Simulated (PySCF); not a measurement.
# Pd³¹⁺, Pd³²⁺, Pd³³⁺: ionisation energies in even-tempered 16s10p5d4f

Aim: the ionisation energy of palladium from differences of total energies, at each level of theory, and how far each lands from the tabulated value where there is one.

Method: unrestricted determinants in a Gaussian basis, no spin-orbit coupling in the energies. Code: PySCF 2.14.0.

**1. The atom as given**

* Element: palladium (Z = 46)
* Basis: an uncontracted even-tempered set (16 s from 4.7 bohr⁻², ratio 2.5; 10 p from 6.1 bohr⁻², ratio 2.5; 5 d from 26 bohr⁻², ratio 2.7; 4 f from 38 bohr⁻², ratio 2.7)
* Hamiltonian: no relativity, point nucleus
* State 1: Pd³¹⁺: [Ne] 3s2 3p3, high-spin 4S determinant
* State 2: Pd³²⁺: [Ne] 3s2 3p2, high-spin 3P determinant
* State 3: Pd³³⁺: [Ne] 3s2 3p1, 2P determinant
* Needed too, but not shown: Pd³⁴⁺ [Ne] 3s2 (1S)
* Methods: UHF, LDA, PBE, PBE0, r2SCAN, B97-3, TPSSh, MP2
* Core shells frozen in the correlated runs: outer shells: 1s2 (for Pd³¹⁺)

The outer shells:

Pd31+ [Ne] 3s2 3p3
```
[Ne] core
3s [↑↓]
3p [↑ ][↑ ][↑ ]
```

Pd32+ [Ne] 3s2 3p2
```
[Ne] core
3s [↑↓]
3p [↑ ][↑ ][  ]
```

Pd33+ [Ne] 3s2 3p1
```
[Ne] core
3s [↑↓]
3p [↑ ][  ][  ]
```

The runs were made by one driver on top of PySCF. The scripts below sum up each run's settings (the driver also hands on starting orbitals that pick excited configurations, and frozen orbitals as a list rather than a count), and the logs come from the driver's own runs. The driver starts from symmetry-adapted Hartree-Fock orbitals, holds the occupation by maximum overlap and uses a logarithmic radial grid for functionals, so a plain start would take other cycles.

The integrals over 99 functions and the set-up took 0.63 s of CPU time.

**2. Pd³¹⁺**

**UHF**

input.py

```python
from pyscf import gto, scf, dft, mp, cc
mol = gto.M(atom="Pd 0 0 0", charge=31, spin=3, symmetry="D2h",
            basis=gto.etbs([(0, 16, 4.7, 2.5), (1, 10, 6.1, 2.5), (2, 5, 26, 2.7), (3, 4, 38, 2.7)]))
mf = scf.UHF(mol)
mf.irrep_nelec = {'Ag': (3, 3), 'B1u': (2, 1), 'B2u': (2, 1), 'B3u': (2, 1)}
mf.kernel()
```

Standard output:

```text
damping factor = 0
level_shift factor = 0
DIIS = <class 'pyscf.scf.diis.CDIIS'>
diis_start_cycle = 1
diis_space = 10
diis_damp = 0
SCF conv_tol = 1e-09
SCF conv_tol_grad = None
number electrons alpha = 9  beta = 6
cycle= 1 E= -4213.86767705741  delta_E= -7.28e-12  |g|= 9.86e-07  |ddm|= 2.57e-06
converged SCF energy = -4213.86767705741  <S^2> = 3.7501007  2S+1 = 4.0000503
```

It used 2.7 s of CPU time after the integrals (shared host).

The occupied shells:

| shell | electrons | mean orbital energy (eV) | spread (eV) | rms radius (bohr) |
| --- | --- | --- | --- | --- |
| 1s α | 1 | -25411.4 | 0 | 0.0383 |
| 1s β | 1 | -25399.8 | 0 | 0.0383 |
| 2s α | 1 | -5055.4 | 0 | 0.153 |
| 2s β | 1 | -5047.6 | 0 | 0.153 |
| 2p α | 3 | -4815.6 | 0 | 0.133 |
| 2p β | 3 | -4801.5 | 0 | 0.133 |
| 3s α | 1 | -1948.6 | 0 | 0.370 |
| 3s β | 1 | -1902.1 | 0 | 0.370 |
| 3p α | 3 | -1853.0 | 0 | 0.357 |

⟨S²⟩ = 3.750, ⟨L²⟩ = 0.00.

Spin-orbit constants on these orbitals (cm⁻¹; bare nucleus, screened nucleus, mean field): 3p 179000, 171200, 167600.

A non-relativistic calculation at this Z misses sizeable relativistic shifts. Spin-orbit coupling is strong in this species (close to jj coupling), so the high-spin LS determinant is a model state, not a physical level.

**LDA**

Changes to input.py:

```diff
@@ -3,3 +3,3 @@
             basis=gto.etbs([(0, 16, 4.7, 2.5), (1, 10, 6.1, 2.5), (2, 5, 26, 2.7), (3, 4, 38, 2.7)]))
-mf = scf.UHF(mol)
+mf = dft.UKS(mol, xc="LDA,VWN")
 mf.irrep_nelec = {'Ag': (3, 3), 'B1u': (2, 1), 'B2u': (2, 1), 'B3u': (2, 1)}
```

Standard output:

```text
damping factor = 0
level_shift factor = 0
DIIS = <class 'pyscf.scf.diis.CDIIS'>
diis_start_cycle = 1
diis_space = 10
diis_damp = 0
SCF conv_tol = 1e-09
SCF conv_tol_grad = None
number electrons alpha = 9  beta = 6
XC functionals = LDA,VWN
    P. A. M. Dirac.,  Math. Proc. Cambridge Philos. Soc. 26, 376 (1930)
    F. Bloch.,  Z. Phys. 57, 545 (1929)
    S. H. Vosko, L. Wilk, and M. Nusair.,  Can. J. Phys. 58, 1200 (1980)
cycle= 1 E= -4209.40267230828  delta_E= -0.0151  |g|= 0.0485  |ddm|= 0.0502
cycle= 2 E= -4209.40267979165  delta_E= -7.48e-06  |g|= 0.00401  |ddm|= 0.001
cycle= 3 E= -4209.40267986922  delta_E= -7.76e-08  |g|= 9.31e-05  |ddm|= 0.000111
cycle= 4 E= -4209.40267986928  delta_E= -6.73e-11  |g|= 1.17e-06  |ddm|= 4.77e-06
converged SCF energy = -4209.40267986928  <S^2> = 3.7500164  2S+1 = 4.0000082
```

It used 0.39 s of CPU time after the integrals (shared host).

**PBE**

input.py

```python
from pyscf import gto, scf, dft, mp, cc
mol = gto.M(atom="Pd 0 0 0", charge=31, spin=3, symmetry="D2h",
            basis=gto.etbs([(0, 16, 4.7, 2.5), (1, 10, 6.1, 2.5), (2, 5, 26, 2.7), (3, 4, 38, 2.7)]))
mf = dft.UKS(mol, xc="PBE")
mf.irrep_nelec = {'Ag': (3, 3), 'B1u': (2, 1), 'B2u': (2, 1), 'B3u': (2, 1)}
mf.kernel()
```

Standard output:

```text
damping factor = 0
level_shift factor = 0
DIIS = <class 'pyscf.scf.diis.CDIIS'>
diis_start_cycle = 1
diis_space = 10
diis_damp = 0
SCF conv_tol = 1e-09
SCF conv_tol_grad = None
number electrons alpha = 9  beta = 6
XC functionals = PBE
    J. P. Perdew, K. Burke, and M. Ernzerhof.,  Phys. Rev. Lett. 77, 3865 (1996)
    J. P. Perdew, K. Burke, and M. Ernzerhof.,  Phys. Rev. Lett. 78, 1396 (1997)
    J. P. Perdew, K. Burke, and M. Ernzerhof.,  Phys. Rev. Lett. 77, 3865 (1996)
    J. P. Perdew, K. Burke, and M. Ernzerhof.,  Phys. Rev. Lett. 78, 1396 (1997)
cycle= 1 E= -4214.0957831008  delta_E= -0.00816  |g|= 0.012  |ddm|= 0.0347
cycle= 2 E= -4214.09578374354  delta_E= -6.43e-07  |g|= 0.000617  |ddm|= 0.000928
cycle= 3 E= -4214.09578374491  delta_E= -1.37e-09  |g|= 2.63e-05  |ddm|= 1.47e-05
cycle= 4 E= -4214.09578374492  delta_E= -1.46e-11  |g|= 9.06e-07  |ddm|= 1.15e-06
converged SCF energy = -4214.09578374492  <S^2> = 3.7500262  2S+1 = 4.0000131
```

It used 0.51 s of CPU time after the integrals (shared host).

**PBE0**

Changes to input.py:

```diff
@@ -3,3 +3,3 @@
             basis=gto.etbs([(0, 16, 4.7, 2.5), (1, 10, 6.1, 2.5), (2, 5, 26, 2.7), (3, 4, 38, 2.7)]))
-mf = dft.UKS(mol, xc="PBE")
+mf = dft.UKS(mol, xc="PBE0")
 mf.irrep_nelec = {'Ag': (3, 3), 'B1u': (2, 1), 'B2u': (2, 1), 'B3u': (2, 1)}
```

Standard output:

```text
damping factor = 0
level_shift factor = 0
DIIS = <class 'pyscf.scf.diis.CDIIS'>
diis_start_cycle = 1
diis_space = 10
diis_damp = 0
SCF conv_tol = 1e-09
SCF conv_tol_grad = None
number electrons alpha = 9  beta = 6
XC functionals = PBE0
    C. Adamo and V. Barone.,  J. Chem. Phys. 110, 6158 (1999)
    M. Ernzerhof and G. E. Scuseria.,  J. Chem. Phys. 110, 5029 (1999)
cycle= 1 E= -4214.19878352452  delta_E= -0.00453  |g|= 0.0102  |ddm|= 0.026
cycle= 2 E= -4214.19878392572  delta_E= -4.01e-07  |g|= 0.00036  |ddm|= 0.000693
cycle= 3 E= -4214.19878392625  delta_E= -5.35e-10  |g|= 2.37e-05  |ddm|= 1.26e-05
converged SCF energy = -4214.19878392625  <S^2> = 3.750038  2S+1 = 4.000019
```

It used 0.84 s of CPU time after the integrals (shared host).

**r2SCAN**

Changes to input.py:

```diff
@@ -3,3 +3,3 @@
             basis=gto.etbs([(0, 16, 4.7, 2.5), (1, 10, 6.1, 2.5), (2, 5, 26, 2.7), (3, 4, 38, 2.7)]))
-mf = dft.UKS(mol, xc="PBE0")
+mf = dft.UKS(mol, xc="R2SCAN")
 mf.irrep_nelec = {'Ag': (3, 3), 'B1u': (2, 1), 'B2u': (2, 1), 'B3u': (2, 1)}
```

Standard output:

```text
damping factor = 0
level_shift factor = 0
DIIS = <class 'pyscf.scf.diis.CDIIS'>
diis_start_cycle = 1
diis_space = 10
diis_damp = 0
SCF conv_tol = 1e-09
SCF conv_tol_grad = None
number electrons alpha = 9  beta = 6
XC functionals = R2SCAN
    J. W. Furness, A. D. Kaplan, J. Ning, J. P. Perdew, and J. Sun.,  J. Phys. Chem. Lett. 11, 8208-8215 (2020)
    J. W. Furness, A. D. Kaplan, J. Ning, J. P. Perdew, and J. Sun.,  J. Phys. Chem. Lett. 11, 9248-9248 (2020)
    J. W. Furness, A. D. Kaplan, J. Ning, J. P. Perdew, and J. Sun.,  J. Phys. Chem. Lett. 11, 8208-8215 (2020)
    J. W. Furness, A. D. Kaplan, J. Ning, J. P. Perdew, and J. Sun.,  J. Phys. Chem. Lett. 11, 9248-9248 (2020)
cycle= 1 E= -4214.45692587973  delta_E= -0.00421  |g|= 0.00826  |ddm|= 0.035
cycle= 2 E= -4214.45692601616  delta_E= -1.36e-07  |g|= 0.000318  |ddm|= 0.000331
cycle= 3 E= -4214.45692601674  delta_E= -5.75e-10  |g|= 2.92e-05  |ddm|= 1.22e-05
converged SCF energy = -4214.45692601674  <S^2> = 3.7500631  2S+1 = 4.0000316
```

CPU time 1.3 s on a shared host, the integrals not counted.

**B97-3**

input.py

```python
from pyscf import gto, scf, dft, mp, cc
mol = gto.M(atom="Pd 0 0 0", charge=31, spin=3, symmetry="D2h",
            basis=gto.etbs([(0, 16, 4.7, 2.5), (1, 10, 6.1, 2.5), (2, 5, 26, 2.7), (3, 4, 38, 2.7)]))
mf = dft.UKS(mol, xc="HYB_GGA_XC_B97_3")
mf.irrep_nelec = {'Ag': (3, 3), 'B1u': (2, 1), 'B2u': (2, 1), 'B3u': (2, 1)}
mf.kernel()
```

Standard output:

```text
damping factor = 0
level_shift factor = 0
DIIS = <class 'pyscf.scf.diis.CDIIS'>
diis_start_cycle = 1
diis_space = 10
diis_damp = 0
SCF conv_tol = 1e-09
SCF conv_tol_grad = None
number electrons alpha = 9  beta = 6
XC functionals = HYB_GGA_XC_B97_3
    T. W. Keal and D. J. Tozer.,  J. Chem. Phys. 123, 121103 (2005)
cycle= 1 E= -4214.21550531002  delta_E= -0.00392  |g|= 0.0112  |ddm|= 0.0224
cycle= 2 E= -4214.2155057421  delta_E= -4.32e-07  |g|= 0.000563  |ddm|= 0.000485
cycle= 3 E= -4214.21550574347  delta_E= -1.37e-09  |g|= 2.75e-05  |ddm|= 1.74e-05
cycle= 4 E= -4214.21550574348  delta_E= -5.46e-12  |g|= 3.33e-07  |ddm|= 7.56e-07
converged SCF energy = -4214.21550574348  <S^2> = 3.7500479  2S+1 = 4.0000239
```

CPU time 1.1 s on a shared host, the integrals not counted.

**TPSSh**

input.py

```python
from pyscf import gto, scf, dft, mp, cc
mol = gto.M(atom="Pd 0 0 0", charge=31, spin=3, symmetry="D2h",
            basis=gto.etbs([(0, 16, 4.7, 2.5), (1, 10, 6.1, 2.5), (2, 5, 26, 2.7), (3, 4, 38, 2.7)]))
mf = dft.UKS(mol, xc="TPSSH")
mf.irrep_nelec = {'Ag': (3, 3), 'B1u': (2, 1), 'B2u': (2, 1), 'B3u': (2, 1)}
mf.kernel()
```

Standard output:

```text
damping factor = 0
level_shift factor = 0
DIIS = <class 'pyscf.scf.diis.CDIIS'>
diis_start_cycle = 1
diis_space = 10
diis_damp = 0
SCF conv_tol = 1e-09
SCF conv_tol_grad = None
number electrons alpha = 9  beta = 6
XC functionals = TPSSH
    V. N. Staroverov, G. E. Scuseria, J. Tao, and J. P. Perdew.,  J. Chem. Phys. 119, 12129 (2003)
cycle= 1 E= -4214.6018936553  delta_E= -0.00404  |g|= 0.0117  |ddm|= 0.0314
cycle= 2 E= -4214.60189409711  delta_E= -4.42e-07  |g|= 0.000735  |ddm|= 0.000449
cycle= 3 E= -4214.60189409963  delta_E= -2.52e-09  |g|= 3.36e-05  |ddm|= 1.89e-05
cycle= 4 E= -4214.60189409963  delta_E=    0  |g|= 2.7e-07  |ddm|= 1.22e-06
converged SCF energy = -4214.60189409963  <S^2> = 3.7500415  2S+1 = 4.0000208
```

It used 2.3 s of CPU time after the integrals (shared host).

**MP2 (outer shells)**

input.py

```python
from pyscf import gto, scf, dft, mp, cc
mol = gto.M(atom="Pd 0 0 0", charge=31, spin=3, symmetry="D2h",
            basis=gto.etbs([(0, 16, 4.7, 2.5), (1, 10, 6.1, 2.5), (2, 5, 26, 2.7), (3, 4, 38, 2.7)]))
mf = scf.UHF(mol)
mf.irrep_nelec = {'Ag': (3, 3), 'B1u': (2, 1), 'B2u': (2, 1), 'B3u': (2, 1)}
mf.kernel()
mp.UMP2(mf, frozen=1).kernel()
```

The driver printed no log here.

CPU time 1.1 s on a shared host, the integrals not counted.

With 13 electrons correlated, the MP2 correlation energy is -0.48883 hartree (-0.13374 same spin, -0.35509 opposite spin); the SCS form gives -0.47069. Largest pairs of shells: 2p-2p -0.1917, 3s-3p -0.0858, 2p-3p -0.0620, 2s-2p -0.0549, 2p-3s -0.0343.

Radial density 4πr²ρ of Pd³¹⁺ at UHF:

| r (bohr) | density | spin density |
| --- | --- | --- |
| 0.000612 | 0.305 | 0.000 |
| 0.00103 | 0.832 | 0.000 |
| 0.00173 | 2.21 | 0.000 |
| 0.00291 | 5.60 | 0.001 |
| 0.00490 | 13.2 | 0.003 |
| 0.00825 | 27.5 | 0.018 |
| 0.0139 | 46.6 | 0.103 |
| 0.0233 | 57.4 | 0.520 |
| 0.0392 | 49.9 | 1.943 |
| 0.0660 | 55.5 | 4.011 |
| 0.111 | 65.7 | 1.792 |
| 0.187 | 26.6 | 2.002 |
| 0.314 | 20.5 | 11.498 |
| 0.528 | 4.09 | 2.288 |
| 0.889 | 0.0362 | 0.018 |

(Continued in part 2 of 3.)
